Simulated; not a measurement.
# CoHO+ (doublet): one geometry, many settings

What do other methods and options give for CoHO+ (doublet) at this geometry, and how long do they take?

Computed with an electronic-structure code, Gaussian basis. Level: the settings change from run to run.

28 further runs of the same task are left out: 2 for a known fault of the program, 16 that didn't finish, 10 set aside as unsound or not needed.

## Step 1: The system

The geometry is a PBE0/def2-TZVP stationary point (not a proven minimum) of the parent state, kept for this charge and spin.

3 atoms, charge 1, spin multiplicity 2.

Atoms are counted from 1 here; the program's logs count them from 0.

Bond lengths: Co1–O2 1.717 Å, O2–H3 0.966 Å. Angles: Co1–O2–H3 111.2°.

Geometry (Å):

```csv
atom,x (Å),y (Å),z (Å)
Co1,0.00000,0.01618,0.38905
O2,0.00000,-0.10779,-1.32364
H3,0.00000,0.76506,-1.73645
```

## Step 2: MRCISD+Q(relaxed)(1,2)/STO-3G

in.yaml

```yaml
crystal:
  periodic: [false, false, false]
  atoms:
    - {symbol: Co, position_ang: [0.000000, 0.016178, 0.389046]}
    - {symbol: O, position_ang: [0.000000, -0.107788, -1.323644]}
    - {symbol: H, position_ang: [0.000000, 0.765063, -1.736447]}
basis:
  gaussian: {orbitals: STO-3G}
total_charge: 1
magnetization: {spin_polarized: false, initial_magnetization: 1}
correlation: {method: fic_mrcisd_q_relaxed, electrons: outside_noble_gas, active_space: {window: {electrons: 1, orbitals: 2}}}
```

On the command line:

```
$ dft run in.yaml --threads 1 --pin off --events-out ev --progress --plain --max-ram 2393MiB
```

The program printed:

```text
Functional definition: HF
  name "HF"
  cite "Fock, Z. Phys. 61, 126 (1930) doi:10.1007/BF01340294"
  parent pbe
  exchange = exact_x
  correlation = 0
235 factors; integrals over basis functions are off by at most 1.1e-3 eV
mean field evaluation 1: about -39169.4467 eV, gradient 6.2e1 eV
mean field evaluation 2: about -39169.5434 eV, gradient 6.2e1 eV
mean field evaluation 4: about -39174.1883 eV, gradient 4.7e1 eV
mean field evaluation 8: about -39190.0569 eV, gradient 9.3e0 eV
mean field evaluation 16: about -39195.8977 eV, gradient 4.4e-1 eV
mean field evaluation 32: about -39194.9160 eV, gradient 1.9e0 eV
mean field evaluation 64: about -39195.9017 eV, gradient 1.0e-6 eV
mean field evaluation 96: about -39195.0847 eV, gradient 2.4e-1 eV
mean field evaluation 128: about -39195.8899 eV, gradient 6.1e-1 eV
mean field evaluation 160: about -39195.9016 eV, gradient 2.1e-2 eV
mean field evaluation 192: about -39194.5987 eV, gradient 3.9e0 eV
mean field evaluation 224: about -39195.0094 eV, gradient 3.1e0 eV
mean field evaluation 256: about -39195.8832 eV, gradient 3.0e-2 eV
mean field evaluation 288: about -39195.7968 eV, gradient 3.1e-1 eV
mean field evaluation 320: about -39195.8828 eV, gradient 6.7e-2 eV
mean field evaluation 352: about -39195.5925 eV, gradient 2.8e-1 eV
mean field evaluation 384: about -39195.8972 eV, gradient 6.3e-2 eV
mean field evaluation 416: about -39195.9016 eV, gradient 2.9e-2 eV
a density is far from that of the atoms, so the factors are made again for it
249 factors; integrals over basis functions are off by at most 2.6e-5 eV
mean field evaluation 448: about -39195.8986 eV, gradient 4.4e-1 eV
mean field evaluation 480: about -39194.4156 eV, gradient 5.1e0 eV
mean field evaluation 512: about -39195.0910 eV, gradient 3.2e-3 eV
mean field evaluation 544: about -39195.8637 eV, gradient 1.3e0 eV
mean field evaluation 576: about -39195.8813 eV, gradient 6.8e-1 eV
mean field evaluation 608: about -39194.4156 eV, gradient 5.1e0 eV
mean field evaluation 640: about -39195.6196 eV, gradient 2.7e0 eV
mean field evaluation 672: about -39195.8840 eV, gradient 7.6e-4 eV
mean field evaluation 704: about -39195.7886 eV, gradient 1.2e-1 eV
mean field evaluation 736: about -39195.9025 eV, gradient 2.1e-2 eV
mean field evaluation 768: about -39195.9025 eV, gradient 3.9e-3 eV
mean field evaluation 800: about -39195.7542 eV, gradient 9.6e-1 eV
mean field evaluation 832: about -39195.8840 eV, gradient 1.9e-6 eV
mean field -39195.90255322 eV, -1440.4228508938 hartree, gradient 6.6e-6 eV, S^2 0.750000; 23 other end points of the search recorded, 0 dependent functions left out
reference -39195.90255322 eV, -1440.4228508938 hartree; 18, 17 occupied and 6, 7 virtual orbitals, 249 factors
state -39195.90255322 eV, -1440.4228508938 hartree
contracted CI cycle   1: correlation 0.00000000 eV, 0.0000000000 hartree, residual 1.08e1 eV
contracted CI cycle   2: correlation -2.29150985 eV, -0.0842114336 hartree, residual 3.91e0 eV
contracted CI cycle   3: correlation -2.86059787 eV, -0.1051250328 hartree, residual 2.28e0 eV
contracted CI cycle   4: correlation -3.06365785 eV, -0.1125873493 hartree, residual 1.05e0 eV
contracted CI cycle   5: correlation -3.10370370 eV, -0.1140590071 hartree, residual 5.44e-1 eV
contracted CI cycle   6: correlation -3.11513387 eV, -0.1144790581 hartree, residual 3.43e-1 eV
contracted CI cycle   7: correlation -3.12025616 eV, -0.1146672989 hartree, residual 2.76e-1 eV
contracted CI cycle   8: correlation -3.12464638 eV, -0.1148286367 hartree, residual 2.66e-1 eV
contracted CI cycle   9: correlation -3.12799708 eV, -0.1149517724 hartree, residual 1.98e-1 eV
contracted CI cycle  10: correlation -3.12923555 eV, -0.1149972854 hartree, residual 1.20e-1 eV
contracted CI cycle  11: correlation -3.12988513 eV, -0.1150211571 hartree, residual 1.12e-1 eV
contracted CI cycle  12: correlation -3.13050197 eV, -0.1150438256 hartree, residual 9.13e-2 eV
contracted CI cycle  13: correlation -3.13090492 eV, -0.1150586337 hartree, residual 5.35e-2 eV
contracted CI cycle  14: correlation -3.13100662 eV, -0.1150623710 hartree, residual 2.57e-2 eV
contracted CI cycle  15: correlation -3.13103943 eV, -0.1150635767 hartree, residual 2.02e-2 eV
contracted CI cycle  16: correlation -3.13106004 eV, -0.1150643343 hartree, residual 1.56e-2 eV
contracted CI cycle  17: correlation -3.13107176 eV, -0.1150647648 hartree, residual 1.22e-2 eV
contracted CI cycle  18: correlation -3.13107948 eV, -0.1150650486 hartree, residual 1.04e-2 eV
contracted CI cycle  19: correlation -3.13108531 eV, -0.1150652628 hartree, residual 9.29e-3 eV
contracted CI cycle  20: correlation -3.13109000 eV, -0.1150654353 hartree, residual 7.99e-3 eV
contracted CI cycle  21: correlation -3.13109315 eV, -0.1150655508 hartree, residual 5.87e-3 eV
contracted CI cycle  22: correlation -3.13109464 eV, -0.1150656056 hartree, residual 4.08e-3 eV
contracted CI cycle  23: correlation -3.13109525 eV, -0.1150656280 hartree, residual 2.68e-3 eV
contracted CI cycle  24: correlation -3.13109551 eV, -0.1150656378 hartree, residual 1.93e-3 eV
contracted CI cycle  25: correlation -3.13109567 eV, -0.1150656435 hartree, residual 1.46e-3 eV
contracted CI cycle  26: correlation -3.13109576 eV, -0.1150656469 hartree, residual 1.13e-3 eV
contracted CI cycle  27: correlation -3.13109581 eV, -0.1150656488 hartree, residual 7.82e-4 eV
contracted CI cycle  28: correlation -3.13109584 eV, -0.1150656496 hartree, residual 4.68e-4 eV
contracted CI cycle  29: correlation -3.13109584 eV, -0.1150656499 hartree, residual 2.96e-4 eV
state -39195.90255322 eV, -1440.4228508938 hartree; corrected -39199.57591068 eV, -1440.5578442907 hartree
state -39195.09102807 eV, -1440.3930278948 hartree
contracted CI cycle   1: correlation 0.00000000 eV, 0.0000000000 hartree, residual 1.23e1 eV
contracted CI cycle   2: correlation -3.41775893 eV, -0.1256003240 hartree, residual 5.47e0 eV
contracted CI cycle   3: correlation -4.49983161 eV, -0.1653657615 hartree, residual 3.17e0 eV
contracted CI cycle   4: correlation -4.92909256 eV, -0.1811408106 hartree, residual 1.49e0 eV
contracted CI cycle   5: correlation -5.02291628 eV, -0.1845887685 hartree, residual 8.24e-1 eV
contracted CI cycle   6: correlation -5.04521124 eV, -0.1854080935 hartree, residual 4.71e-1 eV
contracted CI cycle   7: correlation -5.05332719 eV, -0.1857063488 hartree, residual 2.74e-1 eV
contracted CI cycle   8: correlation -5.05625330 eV, -0.1858138814 hartree, residual 1.98e-1 eV
contracted CI cycle   9: correlation -5.05774706 eV, -0.1858687763 hartree, residual 1.37e-1 eV
contracted CI cycle  10: correlation -5.05854913 eV, -0.1858982518 hartree, residual 9.17e-2 eV
contracted CI cycle  11: correlation -5.05891265 eV, -0.1859116108 hartree, residual 6.46e-2 eV
contracted CI cycle  12: correlation -5.05907232 eV, -0.1859174786 hartree, residual 4.08e-2 eV
contracted CI cycle  13: correlation -5.05914622 eV, -0.1859201942 hartree, residual 2.68e-2 eV
contracted CI cycle  14: correlation -5.05917398 eV, -0.1859212144 hartree, residual 1.53e-2 eV
contracted CI cycle  15: correlation -5.05918270 eV, -0.1859215350 hartree, residual 9.17e-3 eV
contracted CI cycle  16: correlation -5.05918569 eV, -0.1859216450 hartree, residual 6.12e-3 eV
contracted CI cycle  17: correlation -5.05918728 eV, -0.1859217031 hartree, residual 3.99e-3 eV
contracted CI cycle  18: correlation -5.05918799 eV, -0.1859217294 hartree, residual 2.95e-3 eV
contracted CI cycle  19: correlation -5.05918835 eV, -0.1859217425 hartree, residual 1.94e-3 eV
contracted CI cycle  20: correlation -5.05918850 eV, -0.1859217480 hartree, residual 1.31e-3 eV
contracted CI cycle  21: correlation -5.05918856 eV, -0.1859217503 hartree, residual 8.49e-4 eV
contracted CI cycle  22: correlation -5.05918859 eV, -0.1859217515 hartree, residual 5.71e-4 eV
contracted CI cycle  23: correlation -5.05918860 eV, -0.1859217519 hartree, residual 3.71e-4 eV
state -39195.09102807 eV, -1440.3930278948 hartree; corrected -39201.98417855 eV, -1440.6463465025 hartree
state -39195.09102807 eV, -1440.3930278948 hartree; corrected -39201.98417855 eV, -1440.6463465025 hartree
the orbitals are reached from a further start. From the first start the search ends at -39195.90255322 eV, -1440.4228508938 hartree
WARN: 1 active orbitals are nearly empty or full. The corrections depend on them more than the energy does, and are more stable in an active space without them
WARN: the results are in doubt because another end's mean lies 0.812 eV lower, and its corrected mean 2.408 eV higher
Total energy: -39201.98417855 eV, -1440.6463465025 hartree
In doubt: another end's mean lies 0.812 eV lower, and its corrected mean 2.408 eV higher
```

It took 9 s on 1 thread of Arm Neoverse V2, shared host.

From the report: 2 determinants; active occupations 1.00, 0.00. Mind the lines of doubt at the end of the log.

## Step 3: MP2 on UHF/6-31G

in.yaml

```yaml
crystal:
  periodic: [false, false, false]
  atoms:
    - {symbol: Co, position_ang: [0.000000, 0.016178, 0.389046]}
    - {symbol: O, position_ang: [0.000000, -0.107788, -1.323644]}
    - {symbol: H, position_ang: [0.000000, 0.765063, -1.736447]}
basis:
  gaussian: {orbitals: 6-31G}
total_charge: 1
magnetization: {spin_polarized: true, initial_magnetization: 1}
correlation: {method: mp2, electrons: outside_noble_gas}
```

Same command.

The program printed:

```text
Functional definition: HF
  name "HF"
  cite "Fock, Z. Phys. 61, 126 (1930) doi:10.1007/BF01340294"
  parent pbe
  exchange = exact_x
  correlation = 0
385 factors; integrals over basis functions are off by at most 4.3e-4 eV
mean field evaluation 1: about -39612.8389 eV, gradient 6.2e1 eV
mean field evaluation 2: about -39612.8614 eV, gradient 6.2e1 eV
mean field evaluation 4: about -39624.7347 eV, gradient 7.7e0 eV
mean field evaluation 8: about -39625.5980 eV, gradient 1.8e0 eV
mean field evaluation 16: about -39627.3676 eV, gradient 1.2e0 eV
mean field evaluation 32: about -39619.2645 eV, gradient 2.8e1 eV
mean field evaluation 64: about -39627.4454 eV, gradient 5.1e-1 eV
mean field evaluation 96: about -39627.4552 eV, gradient 2.3e-1 eV
mean field evaluation 128: about -39626.1588 eV, gradient 1.7e0 eV
mean field evaluation 160: about -39626.0513 eV, gradient 1.2e0 eV
mean field evaluation 192: about -39625.6733 eV, gradient 3.2e-1 eV
mean field evaluation 224: about -39621.8353 eV, gradient 2.5e1 eV
mean field evaluation 256: about -39627.4821 eV, gradient 4.3e-2 eV
mean field evaluation 288: about -39627.4850 eV, gradient 6.7e-2 eV
mean field evaluation 320: about -39627.3532 eV, gradient 1.6e-1 eV
mean field evaluation 352: about -39627.3539 eV, gradient 3.7e-4 eV
mean field evaluation 384: about -39627.4847 eV, gradient 2.2e-2 eV
mean field evaluation 416: about -39627.3795 eV, gradient 3.6e-1 eV
mean field evaluation 448: about -39627.4433 eV, gradient 3.4e-1 eV
mean field evaluation 480: about -39621.2671 eV, gradient 2.6e1 eV
mean field evaluation 512: about -39623.8405 eV, gradient 3.1e0 eV
mean field evaluation 544: about -39627.3822 eV, gradient 8.1e-1 eV
mean field evaluation 576: about -39627.2661 eV, gradient 4.5e-1 eV
mean field evaluation 608: about -39627.4858 eV, gradient 4.0e-2 eV
mean field evaluation 640: about -39626.1659 eV, gradient 1.7e0 eV
mean field -39627.48590908 eV, -1456.2832466840 hartree, gradient 9.9e-6 eV, S^2 1.736662; 28 other end points of the search recorded, 0 dependent functions left out
10 core orbitals not correlated: weight in the atoms' cores, before any rotation towards them, 0.999 or more for the frozen orbitals, at most 0.000 for the correlated occupied ones
reference -39627.48590908 eV, -1456.2832466840 hartree; 8, 7 occupied and 22, 23 virtual orbitals, 385 factors
second order -6.63784367 eV of doubles, -0.00000000 eV of singles
Total energy: -39634.12375275 eV, -1456.5271829396 hartree
```

Run time: 10 s. Hardware: 1 thread of Arm Neoverse V2, shared host.

From the report: ⟨S²⟩ of the determinant 1.737 (pure doublet: 0.75). The determinant is far from a pure spin state, so its energy mixes those of several spin states (harmless only where they are near-degenerate, as at dissociation).

## Step 4: BCCD/def2-SVP

Changes to in.yaml since step 3:

```diff
@@ -7,5 +7,6 @@
 basis:
-  gaussian: {orbitals: 6-31G}
+  gaussian: {orbitals: def2-SVP}
 total_charge: 1
 magnetization: {spin_polarized: true, initial_magnetization: 1}
-correlation: {method: mp2, electrons: outside_noble_gas}
+hamiltonian: {xc: {name: B3LYP}}
+correlation: {method: bccd, electrons: outside_noble_gas}
```

Launched as before.

The program printed:

```text
Functional definition: B3LYP
  name "B3LYP"
  cite "Stephens, Devlin, Chabalowski & Frisch, J. Phys. Chem. 98, 11623 (1994) doi:10.1021/j100096a001"
  cite "Becke, Phys. Rev. A 38, 3098 (1988) doi:10.1103/PhysRevA.38.3098"
  cite "Lee, Yang & Parr, Phys. Rev. B 37, 785 (1988) doi:10.1103/PhysRevB.37.785"
  cite "Vosko, Wilk & Nusair, Can. J. Phys. 58, 1200 (1980) doi:10.1139/p80-159"
  parameter a0 = 0.2
  parameter ax = 0.72
  parameter ac = 0.81
  exchange = (1 - a0 - ax)*slater_x + ax*b88_x + a0*exact_x
  correlation = (1 - ac)*vwn_rpa_c + ac*lyp_c
513 factors; integrals over basis functions are off by at most 6.7e-4 eV
mean field evaluation 1: about -39658.0177 eV, gradient 7.0e1 eV
mean field evaluation 2: about -39658.0764 eV, gradient 7.0e1 eV
mean field evaluation 4: about -39598.8349 eV, gradient 1.4e2 eV
mean field evaluation 8: about -39675.1144 eV, gradient 6.9e-1 eV
mean field evaluation 16: about -39675.2102 eV, gradient 4.5e-4 eV
mean field evaluation 32: about -39652.3035 eV, gradient 5.1e1 eV
mean field evaluation 64: about -39674.9583 eV, gradient 9.0e-3 eV
mean field evaluation 96: about -39675.1844 eV, gradient 4.4e-1 eV
mean field evaluation 128: about -39564.1902 eV, gradient 1.4e2 eV
mean field evaluation 160: about -39674.9708 eV, gradient 5.8e-1 eV
mean field evaluation 192: about -39674.9584 eV, gradient 2.7e-2 eV
mean field evaluation 224: about -39675.1795 eV, gradient 1.9e-1 eV
mean field evaluation 256: about -39675.2397 eV, gradient 1.1e0 eV
mean field evaluation 288: about -39675.0801 eV, gradient 1.2e-4 eV
mean field evaluation 320: about -39595.6762 eV, gradient 9.9e1 eV
mean field -39675.24711546 eV, -1458.0384386447 hartree, gradient 3.3e-6 eV, S^2 1.757096; 17 other end points of the search recorded, 0 dependent functions left out
10 core orbitals not correlated: weight in the atoms' cores, before any rotation towards them, 0.999 or more for the frozen orbitals, at most 0.000 for the correlated occupied ones
reference -39625.41107036 eV, -1456.2069977675 hartree; 8, 7 occupied and 32, 33 virtual orbitals, 513 factors
second order -11.89463844 eV of doubles, -0.61411520 eV of singles
cycle   1  -10.95071407 eV  change   -2.7e-2 eV  update   7.7e-2
cycle   2  -11.21276172 eV  change   -2.6e-1 eV  update   3.2e-2
cycle   3  -11.33682267 eV  change   -1.2e-1 eV  update   2.2e-2
cycle   4  -11.38635482 eV  change   -5.0e-2 eV  update   1.6e-2
cycle   5  -11.43757735 eV  change   -5.1e-2 eV  update   1.4e-2
cycle   6  -11.51423063 eV  change   -7.7e-2 eV  update   1.1e-2
cycle   7  -11.57853568 eV  change   -6.4e-2 eV  update   8.7e-3
cycle   8  -11.62447479 eV  change   -4.6e-2 eV  update   6.5e-3
cycle   9  -11.65328734 eV  change   -2.9e-2 eV  update   4.5e-3
cycle  10  -11.66689669 eV  change   -1.4e-2 eV  update   2.8e-3
cycle  11  -11.67060804 eV  change   -3.7e-3 eV  update   1.7e-3
cycle  12  -11.67284621 eV  change   -2.2e-3 eV  update   1.1e-3
cycle  13  -11.67275980 eV  change    8.6e-5 eV  update   7.2e-4
cycle  14  -11.67326359 eV  change   -5.0e-4 eV  update   4.8e-4
cycle  15  -11.67283482 eV  change    4.3e-4 eV  update   3.4e-4
cycle  16  -11.67368594 eV  change   -8.5e-4 eV  update   2.5e-4
cycle  17  -11.67335872 eV  change    3.3e-4 eV  update   2.1e-4
cycle  18  -11.67370628 eV  change   -3.5e-4 eV  update   1.8e-4
cycle  19  -11.67390735 eV  change   -2.0e-4 eV  update   1.5e-4
cycle  20  -11.67430674 eV  change   -4.0e-4 eV  update   1.3e-4
cycle  21  -11.67446821 eV  change   -1.6e-4 eV  update   1.2e-4
cycle  22  -11.67443075 eV  change    3.7e-5 eV  update   1.1e-4
cycle  23  -11.67423938 eV  change    1.9e-4 eV  update   9.9e-5
cycle  24  -11.67400098 eV  change    2.4e-4 eV  update   8.5e-5
cycle  25  -11.67383819 eV  change    1.6e-4 eV  update   7.3e-5
cycle  26  -11.67386029 eV  change   -2.2e-5 eV  update   6.2e-5
cycle  27  -11.67381535 eV  change    4.5e-5 eV  update   5.2e-5
cycle  28  -11.67390817 eV  change   -9.3e-5 eV  update   4.3e-5
cycle  29  -11.67397966 eV  change   -7.1e-5 eV  update   3.4e-5
cycle  30  -11.67407801 eV  change   -9.8e-5 eV  update   2.5e-5
cycle  31  -11.67412550 eV  change   -4.7e-5 eV  update   1.9e-5
cycle  32  -11.67412787 eV  change   -2.4e-6 eV  update   1.3e-5
cycle  33  -11.67412197 eV  change    5.9e-6 eV  update   1.0e-5
cycle  34  -11.67410451 eV  change    1.7e-5 eV  update   7.8e-6
cycle  35  -11.67409421 eV  change    1.0e-5 eV  update   5.8e-6
cycle  36  -11.67409121 eV  change    3.0e-6 eV  update   4.5e-6
cycle  37  -11.67408900 eV  change    2.2e-6 eV  update   3.5e-6
WARN: the results are in doubt because among natural orbitals the method converges to other amplitudes
Total energy: -39637.08515936 eV, -1456.6360126251 hartree
In doubt: among natural orbitals the method converges to other amplitudes
```

Run time: 42 s. Hardware: 1 thread of Arm Neoverse V2, shared host.

From the report: ⟨S²⟩ of the determinant 1.757 (pure doublet: 0.75); correlation -11.6741 eV; largest double amplitude 0.24. The determinant is far from a pure spin state, so its energy mixes those of several spin states (harmless only where they are near-degenerate, as at dissociation). Mind the lines of doubt at the end of the log.

## Step 5: CASSCF(9,5)/def2-SVP

Changes to in.yaml since step 4:

```diff
@@ -9,4 +9,4 @@
 total_charge: 1
-magnetization: {spin_polarized: true, initial_magnetization: 1}
-hamiltonian: {xc: {name: B3LYP}}
-correlation: {method: bccd, electrons: outside_noble_gas}
+magnetization: {spin_polarized: false, initial_magnetization: 1}
+correlation: {active_space: {window: {electrons: 9, orbitals: 5}}}
+output: {forces: true}
```

Launched as before.

The program printed:

```text
Functional definition: HF
  name "HF"
  cite "Fock, Z. Phys. 61, 126 (1930) doi:10.1007/BF01340294"
  parent pbe
  exchange = exact_x
  correlation = 0
513 factors; integrals over basis functions are off by at most 6.7e-4 eV
mean field evaluation 1: about -39608.6777 eV, gradient 9.0e1 eV
mean field evaluation 2: about -39608.7709 eV, gradient 9.0e1 eV
mean field evaluation 4: about -39623.6167 eV, gradient 9.2e0 eV
mean field evaluation 8: about -39624.8998 eV, gradient 2.0e0 eV
mean field evaluation 16: about -39625.2529 eV, gradient 3.5e-1 eV
mean field evaluation 32: about -39625.9693 eV, gradient 9.0e-7 eV
mean field evaluation 64: about -39625.3216 eV, gradient 2.5e-6 eV
mean field evaluation 96: about -39625.9568 eV, gradient 1.9e-1 eV
mean field evaluation 128: about -39625.9687 eV, gradient 1.9e-2 eV
mean field evaluation 160: about -39625.8692 eV, gradient 1.2e1 eV
mean field evaluation 192: about -39625.8213 eV, gradient 7.2e-1 eV
mean field evaluation 224: about -39624.8147 eV, gradient 2.7e-1 eV
mean field evaluation 256: about -39625.4278 eV, gradient 9.7e-6 eV
mean field evaluation 288: about -39618.1859 eV, gradient 5.8e1 eV
mean field evaluation 320: about -39623.6494 eV, gradient 9.9e0 eV
mean field evaluation 352: about -39625.3134 eV, gradient 4.9e0 eV
mean field evaluation 384: about -39625.2429 eV, gradient 1.4e-1 eV
mean field evaluation 416: about -39625.2425 eV, gradient 7.8e-6 eV
mean field evaluation 448: about -39625.9313 eV, gradient 1.1e0 eV
mean field evaluation 480: about -39625.1009 eV, gradient 8.2e-1 eV
mean field -39625.96926586 eV, -1456.2275110738 hartree, gradient 9.5e-7 eV, S^2 0.750000; 23 other end points of the search recorded, 0 dependent functions left out
reference -39625.96926586 eV, -1456.2275110738 hartree; 18, 17 occupied and 32, 33 virtual orbitals, 513 factors
state -39625.96926586 eV, -1456.2275110738 hartree
the calculation of the forces begins
Total energy: -39625.96926586 eV, -1456.2275110738 hartree
Atom 0 at     0.000000     0.016178     0.389046 Å, force    -0.000000    -0.372854     0.692567 eV/Å
Atom 1 at     0.000000    -0.107788    -1.323644 Å, force     0.000000     1.468319    -0.380683 eV/Å
Atom 2 at     0.000000     0.765063    -1.736447 Å, force    -0.000000    -1.095465    -0.311885 eV/Å
Dipole moment:    -0.000000     0.396091     1.219097 e Å
```

Run time: 19 s. Hardware: 1 thread of Arm Neoverse V2, shared host.

From the report: 5 determinants; active occupations 2.00, 2.00, 2.00, 2.00, 1.00. With so small a space the active step adds no correlation: the energy is the mean field's.

[end of part 1 of 2]
